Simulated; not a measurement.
# Ti (P6/mmm): convergence test of the k-point mesh

How fine a k-point mesh does Ti (P6/mmm) need? The task is a convergence test of the k-point mesh, for Ti (P6/mmm).

Program: an electronic-structure code through its Python package. Level of theory: DFT r2SCAN, plane waves, PAW. These are calculated values, not measurements.

### Step 1. The system

The structure is hexagonal, space group P6/mmm (No. 191). Conventional cell: a = 4.600 Å, b = 4.600 Å, c = 2.820 Å, α = 90.00°, β = 90.00°, γ = 120.00°. Ti (site symmetry 6/mmm) is surrounded by 14 Ti at 2.82 to 3.01 Å. Ti (site symmetry -6m2) is surrounded by 11 Ti at 2.66 to 3.01 Å.

ti.xyz, read by the script:

```xyz
3
Lattice="4.6 0.0 0.0 -2.3 3.98371686 0.0 0.0 0.0 2.82" Properties=species:S:1:pos:R:3 pbc="T T T"
Ti    0.00000000    0.00000000    0.00000000
Ti   -0.00000000    2.65581124    1.41000000
Ti    2.30000000    1.32790562    1.41000000
```

### Step 2. The code

kconv.py

```python
'''k-point test for Ti.'''

import dft

ti = dft.Crystal.from_extxyz('ti.xyz')

calculation = (
    ti.calculation()
    .occupations('Fermi-Dirac', width=0.1)
    .scf(tolerance=1e-10)
    .functional('r2scan')
)

rows = []
for value in [(2, 2, 3), (3, 3, 4), (4, 4, 5), (5, 5, 6), (6, 6, 8), (7, 7, 10)]:
    data = calculation.kpoints(mesh=value).run().report
    rows.append((value, data['free_energy_ev'] / len(data['lattice']['sites']), data['n_iterations'], data['n_kpoints']))

print('        mesh   F/atom (eV)    iterations      k-points')
for row in rows:
    print(f'{str(row[0]):>12s}  {row[1]:12.5f}  {row[2]:12d}  {row[3]:12d}')

# the last row is the reference
for row in rows[:-1]:
    shift = 1000 * (row[1] - rows[-1][1])
    print(f'{row[0]}: {shift:+.2f} meV/atom' + ('  (within 5 meV)' if abs(shift) < 5 else ''))
```

### Step 3. What the engine is handed

The engine receives this input (first run):

```yaml
crystal:
  lattice:
    - [4.6, 0.0, 0.0]
    - [-2.3, 3.98371686, 0.0]
    - [0.0, 0.0, 2.82]
  atoms:
    - { symbol: Ti, position: [0.0, 0.0, 0.0] }
    - { symbol: Ti, position: [0.3333333333333333, 0.6666666666666666, 0.5] }
    - { symbol: Ti, position: [0.6666666666666666, 0.3333333333333333, 0.5] }
kpoints:
  mp_grid:
    grid: [2, 2, 3]
hamiltonian:
  xc: r2scan
scf:
  convergence:
    dr2_threshold: 1.0e-10
  occupations:
    method: fermi_dirac
    width: 0.1
```

### Step 4. The run

Command:

```
$ python kconv.py
```

Log:

```text
DeckWarning: basis.ecutwfc = 500 eV, auto-derived from the records' recommended cutoffs: set by Ti (their level for a meta-GGA)
        mesh   F/atom (eV)    iterations      k-points
   (2, 2, 3)   -2504.38289            13             4
   (3, 3, 4)   -2504.41962            11             9
   (4, 4, 5)   -2504.40473            11            12
   (5, 5, 6)   -2504.40050            11            20
   (6, 6, 8)   -2504.39766            11            35
  (7, 7, 10)   -2504.39856            11            48
(2, 2, 3): +15.67 meV/atom
(3, 3, 4): -21.06 meV/atom
(4, 4, 5): -6.17 meV/atom
(5, 5, 6): -1.94 meV/atom  (within 5 meV)
(6, 6, 8): +0.90 meV/atom  (within 5 meV)
```

(Warnings from the package without file and line.)

Run time: 28 s. Hardware: 1 thread of Arm Neoverse V1, shared host; peak memory 0.49 GiB.

### Step 5. Inputs of later runs

The engine's inputs for some of the other runs:

Run 3, against run 1:

```diff
@@ -12 +12 @@
-    grid: [2, 2, 3]
+    grid: [4, 4, 5]
```

Run 4, against run 1:

```diff
@@ -12 +12 @@
-    grid: [2, 2, 3]
+    grid: [5, 5, 6]
```

Run 5, against run 1:

```diff
@@ -12 +12 @@
-    grid: [2, 2, 3]
+    grid: [6, 6, 8]
```

### Step 6. What each run gave

The 6 runs, in the order started:

```csv
run,k mesh,energy from run 6 (meV/atom),SCF cycles,CPU time (s)
1,"[2, 2, 3]",15.67,13,2.1
2,"[3, 3, 4]",-21.06,11,2.4
3,"[4, 4, 5]",-6.17,11,3
4,"[5, 5, 6]",-1.94,11,4.2
5,"[6, 6, 8]",0.90,11,6.5
6,"[7, 7, 10]",0.00,11,8.3
```

Energies are free energies F = E - TS of the smeared occupations. 

### Step 7. Results

| quantity | value |
| --- | --- |
| runs compared | 6 |
| last run but one, from the last | +0.90 meV/atom |
| within 5 meV/atom of the last run from | [5, 5, 6] |

In words: From 5×5×6 on it stays within 5 meV an atom of the value at 7×7×10; the first row (2×2×3) is off by 15.7 meV and the last but one by 0.90 meV. This holds for F at a smearing of 0.1 eV; a narrower one needs a denser mesh. It goes up and down, since the sum over k-points isn't variational. The last run costs about 3.9 times the first. This isn't the structure that Ti takes at ambient conditions. Shifts are counted from the finest mesh, which is itself no proven limit.
